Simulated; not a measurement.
**BFH6Si2: one molecule under many settings**

How do the results and run time of BFH6Si2 respond when the settings are drawn wide?

The runs use an electronic-structure code, Gaussian basis; the settings change from run to run.

## Step 1: The molecule

An earlier PBE0-D4 in a triple-zeta def2 set relaxation fixed the geometry.

SMILES `FB([SiH3])[SiH3]`, 10 atoms, charge 0, spin multiplicity 1.

Atoms are counted from 1 here; the program's logs count them from 0.

Bond lengths: F1–B2 1.326 Å, B2–Si3 2.045 Å, B2–Si4 2.045 Å, Si3–H5 1.488 Å, Si3–H6 1.490 Å, Si3–H7 1.490 Å, Si4–H8 1.488 Å, Si4–H9 1.490 Å, Si4–H10 1.490 Å. Angles: F1–B2–Si3 119.0°, F1–B2–Si4 119.0°, Si3–B2–Si4 122.1°, B2–Si3–H5 113.7°, B2–Si3–H6 108.7°, B2–Si3–H7 108.7°, H5–Si3–H6 109.1°, H5–Si3–H7 109.1°, H6–Si3–H7 107.4°, B2–Si4–H8 113.7°, B2–Si4–H9 108.6°, B2–Si4–H10 108.8°, H8–Si4–H9 109.1°, H8–Si4–H10 109.1°, H9–Si4–H10 107.4°.

## Step 2: SPW92/def2-TZVPD

Options: finite nuclei.

Contents of in.yaml:

```yaml
crystal:
  periodic: [false, false, false]
  atoms:
    - {symbol: F, position_ang: [-1.008398, -1.281518, -1.409876]}
    - {symbol: B, position_ang: [-0.383058, -0.497049, -0.543262]}
    - {symbol: Si, position_ang: [-0.025016, 1.451002, -1.050750]}
    - {symbol: Si, position_ang: [0.191800, -1.273386, 1.258818]}
    - {symbol: H, position_ang: [-0.533322, 1.821437, -2.399161]}
    - {symbol: H, position_ang: [-0.658212, 2.335198, -0.031810]}
    - {symbol: H, position_ang: [1.444439, 1.694759, -1.000745]}
    - {symbol: H, position_ang: [-0.142528, -2.713779, 1.424045]}
    - {symbol: H, position_ang: [-0.466108, -0.493545, 2.345227]}
    - {symbol: H, position_ang: [1.663503, -1.094417, 1.410415]}
basis:
  gaussian: {orbitals: def2-TZVPD, nuclear_model: gaussian}
hamiltonian: {xc: {name: SPW92}}
```

Run with:

```console
$ dft run in.yaml --threads 2 --pin off --events-out ev --progress --plain --max-ram 4352MiB
```

The log of the run:

```text
Functional definition: SPW92
  name "SPW92"
  cite "Dirac, Proc. Camb. Phil. Soc. 26, 376 (1930) doi:10.1017/S0305004100016108"
  cite "Slater, Phys. Rev. 81, 385 (1951) doi:10.1103/PhysRev.81.385"
  cite "Perdew & Wang, Phys. Rev. B 45, 13244 (1992) doi:10.1103/PhysRevB.45.13244"
  exchange = slater_x
  correlation = pw_c
1218 factors; their error is unknown
mean field evaluation 1: about -19156.0535 eV, gradient 3.1e1 eV
mean field evaluation 2: about -19155.6340 eV, gradient 4.3e1 eV
mean field evaluation 4: about -19158.6954 eV, gradient 3.3e0 eV
mean field evaluation 8: about -19158.7189 eV, gradient 4.1e-2 eV
mean field evaluation 16: about -19158.7056 eV, gradient 4.1e-5 eV
mean field -19158.70559748 eV, -704.0694444704 hartree, gradient 4.1e-5 eV, S^2 0.000000; 0 other end points of the search recorded, 0 dependent functions left out
reference -19158.70565473 eV, -704.0694465743 hartree; 24, 24 occupied and 193, 193 virtual orbitals, 1218 factors
Total energy: -19158.70565473 eV, -704.0694465743 hartree
```

Run time: 2 s. Hardware: 2 threads of Arm Neoverse V2, shared host; peak memory 0.27 GiB.

## Step 3: SPW92/x2c-TZVPPall

Set apart from the defaults: atoms shaken by 0.15 Å.

Contents of in.yaml:

```yaml
crystal:
  periodic: [false, false, false]
  atoms:
    - {symbol: F, position_ang: [-1.117793, -1.237980, -1.336174]}
    - {symbol: B, position_ang: [-0.549575, -0.263856, -0.549356]}
    - {symbol: Si, position_ang: [0.089649, 1.385001, -0.914748]}
    - {symbol: Si, position_ang: [0.204542, -1.231188, 1.144249]}
    - {symbol: H, position_ang: [-0.517953, 2.003770, -2.199553]}
    - {symbol: H, position_ang: [-0.617986, 2.410327, 0.023240]}
    - {symbol: H, position_ang: [1.247001, 1.441442, -1.012017]}
    - {symbol: H, position_ang: [-0.010801, -2.661330, 1.367735]}
    - {symbol: H, position_ang: [-0.510576, -0.448411, 2.215184]}
    - {symbol: H, position_ang: [1.538906, -1.124966, 1.356431]}
basis:
  gaussian: {orbitals: x2c-TZVPPall}
hamiltonian: {xc: {name: SPW92}}
output: {forces: true}
```

Launched as before.

The log of the run, cut to the lines that bear on the results:

```text
Functional definition: SPW92
  name "SPW92"
  cite "Dirac, Proc. Camb. Phil. Soc. 26, 376 (1930) doi:10.1017/S0305004100016108"
  cite "Slater, Phys. Rev. 81, 385 (1951) doi:10.1103/PhysRev.81.385"
  cite "Perdew & Wang, Phys. Rev. B 45, 13244 (1992) doi:10.1103/PhysRevB.45.13244"
[...]
1284 factors; their error is unknown
[...]
mean field -19191.12037908 eV, -705.2606657226 hartree, gradient 5.3e-5 eV, S^2 0.000000; 0 other end points of the search recorded, 0 dependent functions left out
[...]
reference -19191.12042387 eV, -705.2606673685 hartree; 24, 24 occupied and 206, 206 virtual orbitals, 1284 factors
Total energy: -19191.12042387 eV, -705.2606673685 hartree
Relativity: scalar
Atom 0 at    -1.117793    -1.237980    -1.336174 Å, force     0.116224     1.811363     0.505974 eV/Å
Atom 1 at    -0.549575    -0.263856    -0.549356 Å, force    -0.408405    -6.183915     0.525970 eV/Å
Atom 2 at     0.089649     1.385001    -0.914748 Å, force   -12.653098     4.141645    -0.758740 eV/Å
Atom 3 at     0.204542    -1.231188     1.144249 Å, force    -3.339649     0.799312    -0.400211 eV/Å
Atom 4 at    -0.517953     2.003770    -2.199553 Å, force     0.417907    -0.399136     0.285984 eV/Å
Atom 5 at    -0.617986     2.410327     0.023240 Å, force     0.749715    -0.651732    -0.043048 eV/Å
Atom 6 at     1.247001     1.441442    -1.012017 Å, force    12.198665     0.548660    -0.575120 eV/Å
Atom 7 at    -0.010801    -2.661330     1.367735 Å, force    -0.458897    -0.575161    -0.154125 eV/Å
Atom 8 at    -0.510576    -0.448411     2.215184 Å, force     0.141131    -0.148621     0.220697 eV/Å
Atom 9 at     1.538906    -1.124966     1.356431 Å, force     3.236407     0.657586     0.392619 eV/Å
Dipole moment:     0.132096     0.113839     0.017341 e Å
```

It took 2.8 s on 2 threads of Arm Neoverse V2, shared host; peak memory 0.29 GiB.

Largest force 13.335 eV/Å, dipole 0.84 D.

## Step 4: B97M-V/6-31G

Contents of in.yaml:

```yaml
crystal:
  periodic: [false, false, false]
  atoms:
    - {symbol: F, position_ang: [-1.008398, -1.281518, -1.409876]}
    - {symbol: B, position_ang: [-0.383058, -0.497049, -0.543262]}
    - {symbol: Si, position_ang: [-0.025016, 1.451002, -1.050750]}
    - {symbol: Si, position_ang: [0.191800, -1.273386, 1.258818]}
    - {symbol: H, position_ang: [-0.533322, 1.821437, -2.399161]}
    - {symbol: H, position_ang: [-0.658212, 2.335198, -0.031810]}
    - {symbol: H, position_ang: [1.444439, 1.694759, -1.000745]}
    - {symbol: H, position_ang: [-0.142528, -2.713779, 1.424045]}
    - {symbol: H, position_ang: [-0.466108, -0.493545, 2.345227]}
    - {symbol: H, position_ang: [1.663503, -1.094417, 1.410415]}
basis:
  gaussian: {orbitals: 6-31G}
hamiltonian: {xc: {name: B97M-V}}
output: {forces: true}
```

Launched as before.

The log of the run, cut to the lines that bear on the results:

```text
Functional definition: B97M-V
  name "B97M-V"
  cite "Mardirossian & Head-Gordon, J. Chem. Phys. 142, 074111 (2015) doi:10.1063/1.4907719"
  cite "Becke, J. Chem. Phys. 107, 8554 (1997) doi:10.1063/1.475007"
  cite "Vydrov & Van Voorhis, J. Chem. Phys. 133, 244103 (2010) doi:10.1063/1.3521275"
  # Of w^i u^j: cxij and so on, Table III.
[...]
  gx(w, u) = cx00 + cx01*u + cx02*u^2 + (cx10 + cx11*u)*w
  gss(w, u) = css00 + css02*u^2 + css10*w + (css32*w^3 + css42*w^4)*u^2
  gos(w, u) = cos00 + cos01*u + cos03*u^3 + cos10*w + cos32*w^3*u^2
[...]
      + integral(e_c_pw_mod_opposite_spin*gos(b97_w_opposite, b97_u_opposite)) + vv10(b, c)
673 factors; integrals over basis functions are off by at most 1.8e-4 eV
[...]
mean field -19238.71558703 eV, -707.0097573537 hartree, gradient 2.5e-5 eV, S^2 0.000000; 0 other end points of the search recorded, 0 dependent functions left out
[...]
Atom 0 at    -1.008398    -1.281518    -1.409876 Å, force    -0.901960    -1.131454    -1.249994 eV/Å
Atom 1 at    -0.383058    -0.497049    -0.543262 Å, force     0.881422     1.105631     1.221424 eV/Å
Atom 2 at    -0.025016     1.451002    -1.050750 Å, force    -0.085559    -0.365208     0.056345 eV/Å
Atom 3 at     0.191800    -1.273386     1.258818 Å, force    -0.119688     0.104790    -0.344254 eV/Å
Atom 4 at    -0.533322     1.821437    -2.399161 Å, force    -0.075775     0.104611    -0.233803 eV/Å
Atom 5 at    -0.658212     2.335198    -0.031810 Å, force    -0.091910     0.201453     0.168725 eV/Å
Atom 6 at     1.444439     1.694759    -1.000745 Å, force     0.262167     0.093612     0.004474 eV/Å
Atom 7 at    -0.142528    -2.713779     1.424045 Å, force    -0.042728    -0.254866     0.067723 eV/Å
Atom 8 at    -0.466108    -0.493545     2.345227 Å, force    -0.092495     0.120908     0.233704 eV/Å
Atom 9 at     1.663503    -1.094417     1.410415 Å, force     0.266526     0.020524     0.075656 eV/Å
Dipole moment:     0.028615     0.035807     0.039530 e Å
```

Run time: 4.8 s. Hardware: 2 threads of Arm Neoverse V2, shared host.

Largest force 1.912 eV/Å, dipole 0.29 D.

## Step 5: r2SCAN/6-31G

Set apart from the defaults: unrestricted orbitals, a grid of angular degree 23.

in.yaml: that of step 4 with these lines changed.

```diff
@@ -14,4 +14,4 @@
 basis:
-  gaussian: {orbitals: 6-31G}
-hamiltonian: {xc: {name: B97M-V}}
-output: {forces: true}
+  gaussian: {orbitals: 6-31G, final_grid: {core_spheres: 8, valence_spheres: 7, degree: 23}}
+magnetization: {spin_polarized: true, initial_magnetization: 0}
+hamiltonian: {xc: {name: r2SCAN}}
```

Launched as before.

The log of the run:

```text
Functional definition: r2SCAN
  name "r2SCAN"
  cite "Furness, Kaplan, Ning, Perdew & Sun, J. Phys. Chem. Lett. 11, 8208 (2020) doi:10.1021/acs.jpclett.0c02405"
  cite "Furness, Kaplan, Ning, Perdew & Sun, J. Phys. Chem. Lett. 11, 9248 (2020) doi:10.1021/acs.jpclett.0c03077"
  parent r2scan
  parameter k0 = 0.174
  parameter k1 = 0.065
  parameter a1 = 4.9479
  exchange = r2scan_x(k0 = k0, k1 = k1, a1 = a1)
  correlation = r2scan_c
673 factors; integrals over basis functions are off by at most 1.8e-4 eV
mean field evaluation 1: about -19239.0769 eV, gradient 1.5e1 eV
mean field evaluation 2: about -19238.3100 eV, gradient 2.3e1 eV
mean field evaluation 4: about -19239.9121 eV, gradient 5.4e-1 eV
mean field evaluation 8: about -19239.9053 eV, gradient 2.6e-2 eV
mean field -19239.90533671 eV, -707.0534798479 hartree, gradient 1.5e-5 eV, S^2 0.000000; 0 other end points of the search recorded, 0 dependent functions left out
reference -19239.90535023 eV, -707.0534803446 hartree; 24, 24 occupied and 32, 32 virtual orbitals, 673 factors
Total energy: -19239.90535023 eV, -707.0534803446 hartree
```

Wall time 1.6 s (2 threads of Arm Neoverse V2, shared host).

⟨S²⟩ 0.000.

## Step 6: B2GP-PLYP/cc-pVTZ-DK

in.yaml: that of step 5 with these lines changed.

```diff
@@ -14,4 +14,3 @@
 basis:
-  gaussian: {orbitals: 6-31G, final_grid: {core_spheres: 8, valence_spheres: 7, degree: 23}}
-magnetization: {spin_polarized: true, initial_magnetization: 0}
-hamiltonian: {xc: {name: r2SCAN}}
+  gaussian: {orbitals: cc-pVTZ-DK}
+hamiltonian: {xc: {name: B2GP-PLYP}}
```

Same command.

The log of the run, cut to the lines that bear on the results:

```text
Functional definition: B2GP-PLYP
  name "B2GP-PLYP"
  cite "Karton, Tarnopolsky, Lamère, Schatz & Martin, J. Phys. Chem. A 112, 12868 (2008) doi:10.1021/jp801805p"
  cite "Becke, Phys. Rev. A 38, 3098 (1988) doi:10.1103/PhysRevA.38.3098"
  cite "Lee, Yang & Parr, Phys. Rev. B 37, 785 (1988) doi:10.1103/PhysRevB.37.785"
[...]
1229 factors; integrals over basis functions are off by at most 9.7e-4 eV
[...]
mean field -19265.33861358 eV, -707.9881355336 hartree, gradient 4.0e-6 eV, S^2 0.000000; 0 other end points of the search recorded, 0 dependent functions left out
12 core orbitals not correlated: weight in the atoms' cores, before any rotation towards them, 1.000 or more for the frozen orbitals, at most 0.000 for the correlated occupied ones
reference -19265.33875030 eV, -707.9881405577 hartree; 12, 12 occupied and 188, 188 virtual orbitals, 1229 factors
second order -18.81403094 eV of doubles, -0.00000000 eV of singles
Total energy: -19272.11180143 eV, -708.2370455961 hartree
Relativity: scalar
```

It took 7.5 s on 2 threads of Arm Neoverse V2, shared host; peak memory 0.47 GiB.

(Continued in part 2 of 2.)
